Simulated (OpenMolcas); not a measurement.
# Bi⁺: CASSCF and CASPT2 terms and fine-structure levels, part 3 of 4

Wanted: the level scheme of Bi⁺ from active-space wave functions, then second-order correlation under several settings.

OpenMolcas 26.06; ANO-RCC-VDZ, DKH3, active space 4 electrons in 4 orbitals (6s 6p), orbitals: per spin and parity. Earlier steps stand in the parts before.

## (10) CASPT2: IPEA 0.6, sigma1 regulariser 0.5 (closed shells correlated: 5d), extended multistate

The input, a.inp:

```
>>> COPY JOB001 $Project.JobIph
&CASPT2
XMultistate=3 1 2 3
Frozen=15 19
IPEA=0.6
Sig1=0.5
MaxIter=60
WThr=0.0 0.3 0.05
PrWF=0.5
NoMix
>>> COPY JOB002 $Project.JobIph
&CASPT2
XMultistate=6 1 2 3 4 5 6
Frozen=15 19
IPEA=0.6
Sig1=0.5
MaxIter=60
WThr=0.0 0.3 0.05
PrWF=0.5
NoMix
>>> COPY JOB003 $Project.JobIph
&CASPT2
Multistate=1 1
Frozen=15 19
IPEA=0.6
Sig1=0.5
MaxIter=60
WThr=0.0 0.3 0.05
PrWF=0.5
NoMix
>>> COPY JOB004 $Project.JobIph
&CASPT2
XMultistate=9 1 2 3 4 5 6 7 8 9
Frozen=15 19
IPEA=0.6
Sig1=0.5
MaxIter=60
WThr=0.0 0.3 0.05
PrWF=0.5
NoMix
>>> COPY JOB005 $Project.JobIph
&CASPT2
XMultistate=8 1 2 3 4 5 6 7 8
Frozen=15 19
IPEA=0.6
Sig1=0.5
MaxIter=60
WThr=0.0 0.3 0.05
PrWF=0.5
NoMix
```

Command:

```
OMP_NUM_THREADS=1 MOLCAS_MEM=2252 MOLCAS_PROJECT=a pymolcas a.inp > a.log
```

Log:

```text
Orbital specifications:
      -----------------------

      Symmetry species                           1   2
                                                ag  au
      Frozen orbitals                           15  19
      Inactive orbitals                          5   0
      Active orbitals                            1   3
      Secondary orbitals                         1   3
      Deleted orbitals                           0   0
      Number of basis functions                 22  25
Type of calculation                        XMS-CASPT2
      Fock operator                              state-average
      IPEA shift                                 0.60
      Real shift                                 0.00
      Imaginary shift                            0.00
      Sigma^1 regularizer                        0.50
      The input orbitals will be transformed to quasi-canonical
      The input states will be rotated to diagonalize the Fock operator
Reference energy:      -21536.6578609043
      E2 (Non-variational):      -0.0127819850
      Shift correction:          -0.0001305562
      E2 (Variational):          -0.0129125412
      Total energy:          -21536.6707734455
      Residual norm:              0.0000000581
      Reference weight:           0.99492
      Contributions to the CASPT2 correlation energy
      Active & Virtual Only:         -0.0059057285
      One Inactive Excited:          -0.0041824551
      Two Inactive Excited:          -0.0026938014
Reference energy:      -21536.6578609043
      E2 (Non-variational):      -0.0127970906
      Shift correction:          -0.0001317488
      E2 (Variational):          -0.0129288395
      Total energy:          -21536.6707897438
      Residual norm:              0.0000000582
      Reference weight:           0.99490
      Contributions to the CASPT2 correlation energy
      Active & Virtual Only:         -0.0059057384
      One Inactive Excited:          -0.0041975513
      Two Inactive Excited:          -0.0026938009
::    XMS-CASPT2 Root  1     Total energy: -21536.67078974
::    XMS-CASPT2 Root  2     Total energy: -21536.67077345
::    XMS-CASPT2 Root  3     Total energy: -21536.67073610
Orbital specifications:
      -----------------------

      Symmetry species                           1   2
                                                ag  au
      Frozen orbitals                           15  19
      Inactive orbitals                          5   0
      Active orbitals                            1   3
      Secondary orbitals                         1   3
      Deleted orbitals                           0   0
      Number of basis functions                 22  25
Type of calculation                        XMS-CASPT2
      Fock operator                              state-average
      IPEA shift                                 0.60
      Real shift                                 0.00
      Imaginary shift                            0.00
      Sigma^1 regularizer                        0.50
      The input orbitals will be transformed to quasi-canonical
      The input states will be rotated to diagonalize the Fock operator
Reference energy:      -21536.6175086417
      E2 (Non-variational):      -0.0143653937
      Shift correction:          -0.0001688460
      E2 (Variational):          -0.0145342397
      Total energy:          -21536.6320428813
      Residual norm:              0.0000000415
      Reference weight:           0.99411
      Contributions to the CASPT2 correlation energy
      Active & Virtual Only:         -0.0062764502
      One Inactive Excited:          -0.0053425727
      Two Inactive Excited:          -0.0027463707
Reference energy:      -21536.6175086415
      E2 (Non-variational):      -0.0142156015
      Shift correction:          -0.0001686672
      E2 (Variational):          -0.0143842687
      Total energy:          -21536.6318929101
      Residual norm:              0.0000000482
      Reference weight:           0.99420
      Contributions to the CASPT2 correlation energy
      Active & Virtual Only:         -0.0061897666
      One Inactive Excited:          -0.0052837333
      Two Inactive Excited:          -0.0027421016
::    XMS-CASPT2 Root  1     Total energy: -21536.63207467
::    XMS-CASPT2 Root  2     Total energy: -21536.63204294
::    XMS-CASPT2 Root  3     Total energy: -21536.63193109
::    XMS-CASPT2 Root  4     Total energy: -21536.63189834
::    XMS-CASPT2 Root  5     Total energy: -21536.63188483
::    XMS-CASPT2 Root  6     Total energy: -21536.59019236
Orbital specifications:
      -----------------------

      Symmetry species                           1   2
                                                ag  au
      Frozen orbitals                           15  19
      Inactive orbitals                          5   0
      Active orbitals                            1   3
      Secondary orbitals                         1   3
      Deleted orbitals                           0   0
      Number of basis functions                 22  25
Type of calculation                        SS-CASPT2
      Fock operator                              state-specific
      IPEA shift                                 0.60
      Real shift                                 0.00
      Imaginary shift                            0.00
      Sigma^1 regularizer                        0.50
      The input orbitals will be transformed to quasi-canonical
Reference energy:      -21536.4136488405
      E2 (Non-variational):      -0.0048641215
      Shift correction:          -0.0000390618
      E2 (Variational):          -0.0049031833
      Total energy:          -21536.4185520238
      Residual norm:              0.0000002449
      Reference weight:           0.99822
      Contributions to the CASPT2 correlation energy
      Active & Virtual Only:         -0.0017522641
      One Inactive Excited:          -0.0009158043
      Two Inactive Excited:          -0.0021960531
::    CASPT2 Root  1     Total energy: -21536.41855202
Orbital specifications:
      -----------------------

      Symmetry species                           1   2
                                                ag  au
      Frozen orbitals                           15  19
      Inactive orbitals                          5   0
      Active orbitals                            1   3
      Secondary orbitals                         1   3
      Deleted orbitals                           0   0
      Number of basis functions                 22  25
Type of calculation                        XMS-CASPT2
      Fock operator                              state-average
      IPEA shift                                 0.60
      Real shift                                 0.00
      Imaginary shift                            0.00
      Sigma^1 regularizer                        0.50
      The input orbitals will be transformed to quasi-canonical
      The input states will be rotated to diagonalize the Fock operator
Reference energy:      -21536.2766677003
      E2 (Non-variational):      -0.0122127421
      Shift correction:          -0.0006589887
      E2 (Variational):          -0.0128717308
      Total energy:          -21536.2895394312
      Residual norm:              0.0000001118
      Reference weight:           0.99316
      Contributions to the CASPT2 correlation energy
      Active & Virtual Only:         -0.0058638322
      One Inactive Excited:          -0.0038397512
      Two Inactive Excited:          -0.0025091588
Reference energy:      -21536.2766677003
      E2 (Non-variational):      -0.0129704689
      Shift correction:          -0.0006044688
      E2 (Variational):          -0.0135749377
      Total energy:          -21536.2902426380
      Residual norm:              0.0000000811
      Reference weight:           0.99313
      Contributions to the CASPT2 correlation energy
      Active & Virtual Only:         -0.0052883632
      One Inactive Excited:          -0.0053783087
      Two Inactive Excited:          -0.0023037970
::    XMS-CASPT2 Root  1     Total energy: -21536.28907065
::    XMS-CASPT2 Root  2     Total energy: -21536.28905749
::    XMS-CASPT2 Root  3     Total energy: -21536.28892720
::    XMS-CASPT2 Root  4     Total energy: -21536.28824602
::    XMS-CASPT2 Root  5     Total energy: -21536.28717502
::    XMS-CASPT2 Root  6     Total energy: -21536.24938053
::    XMS-CASPT2 Root  7     Total energy: -21536.24925680
::    XMS-CASPT2 Root  8     Total energy: -21536.24907072
::    XMS-CASPT2 Root  9     Total energy: -21536.13816691
Orbital specifications:
      -----------------------

      Symmetry species                           1   2
                                                ag  au
      Frozen orbitals                           15  19
      Inactive orbitals                          5   0
      Active orbitals                            1   3
      Secondary orbitals                         1   3
      Deleted orbitals                           0   0
      Number of basis functions                 22  25
Type of calculation                        XMS-CASPT2
      Fock operator                              state-average
      IPEA shift                                 0.60
      Real shift                                 0.00
      Imaginary shift                            0.00
      Sigma^1 regularizer                        0.50
      The input orbitals will be transformed to quasi-canonical
      The input states will be rotated to diagonalize the Fock operator
Reference energy:      -21536.1336506757
      E2 (Non-variational):      -0.0181673593
      Shift correction:          -0.0013627845
      E2 (Variational):          -0.0195301438
      Total energy:          -21536.1531808194
      Residual norm:              0.0000002675
      Reference weight:           0.98854
      Contributions to the CASPT2 correlation energy
      Active & Virtual Only:         -0.0075749325
      One Inactive Excited:          -0.0080306469
      Two Inactive Excited:          -0.0025617798
Reference energy:      -21536.1336506756
      E2 (Non-variational):      -0.0177954237
      Shift correction:          -0.0013031268
      E2 (Variational):          -0.0190985505
      Total energy:          -21536.1527492261
      Residual norm:              0.0000002401
      Reference weight:           0.98895
      Contributions to the CASPT2 correlation energy
      Active & Virtual Only:         -0.0073166244
      One Inactive Excited:          -0.0079315757
      Two Inactive Excited:          -0.0025472236
::    XMS-CASPT2 Root  1     Total energy: -21536.15258076
::    XMS-CASPT2 Root  2     Total energy: -21536.15257758
::    XMS-CASPT2 Root  3     Total energy: -21536.15225564
::    XMS-CASPT2 Root  4     Total energy: -21536.15089097
::    XMS-CASPT2 Root  5     Total energy: -21536.15070456
::    XMS-CASPT2 Root  6     Total energy: -21536.11381303
::    XMS-CASPT2 Root  7     Total energy: -21536.11381077
::    XMS-CASPT2 Root  8     Total energy: -21536.11342052
```

Time for this run: 2.5 s (1 thread of Arm Neoverse V1, shared host).

XMS-CASPT2: lowest energy less the reference's lowest, -0.0129 hartree; reference weights 0.989 to 0.998.

Levels with spin-orbit coupling, from the RASSI matrix with the averaged CASPT2 term energies on its diagonal:

| Configuration | Term | J | E (eV) | g | Leading % | Second |
| --- | --- | --- | --- | --- | --- | --- |
| 6s² 6p² | ³P | 0 | 0.0000 |  | 84 | 16 ¹S |
| 6s² 6p² | ³P | 1 | 1.543 | 1.501 | 100 |  |
| 6s² 6p² | ³P | 2 | 2.128 | 1.297 | 59 | 41 ¹D |
| 6s² 6p² | ¹D | 2 | 4.084 | 1.204 | 59 | 41 ³P |
| 6s² 6p² | ¹S | 0 | 5.278 |  | 84 | 16 ³P |
| 6s 6p³ | ⁵S° | 2 | 8.642 | 1.949 | 90 | 9 ³P° |
| 6s 6p³ | ³D° | 1 | 11.843 | 0.760 | 72 | 22 ³P° |
| 6s 6p³ | ³D° | 2 | 11.985 | 1.280 | 73 | 21 ³P° |
| 6s 6p³ | ³D° | 3 | 12.635 | 1.334 | 100 |  |
| 6s 6p³ | ³P° | 0 | 13.704 |  | 100 |  |
| 6s 6p³ | ³P° | 1 | 14.001 | 1.297 | 72 | 22 ³D° |
| 6s 6p³ | ³P° | 2 | 14.437 | 1.368 | 57 | 25 ³D° |
| 6s 6p³ | ³S° | 1 | 16.163 | 1.636 | 62 | 31 ¹P° |

(Part 3 of 4 ends here.)
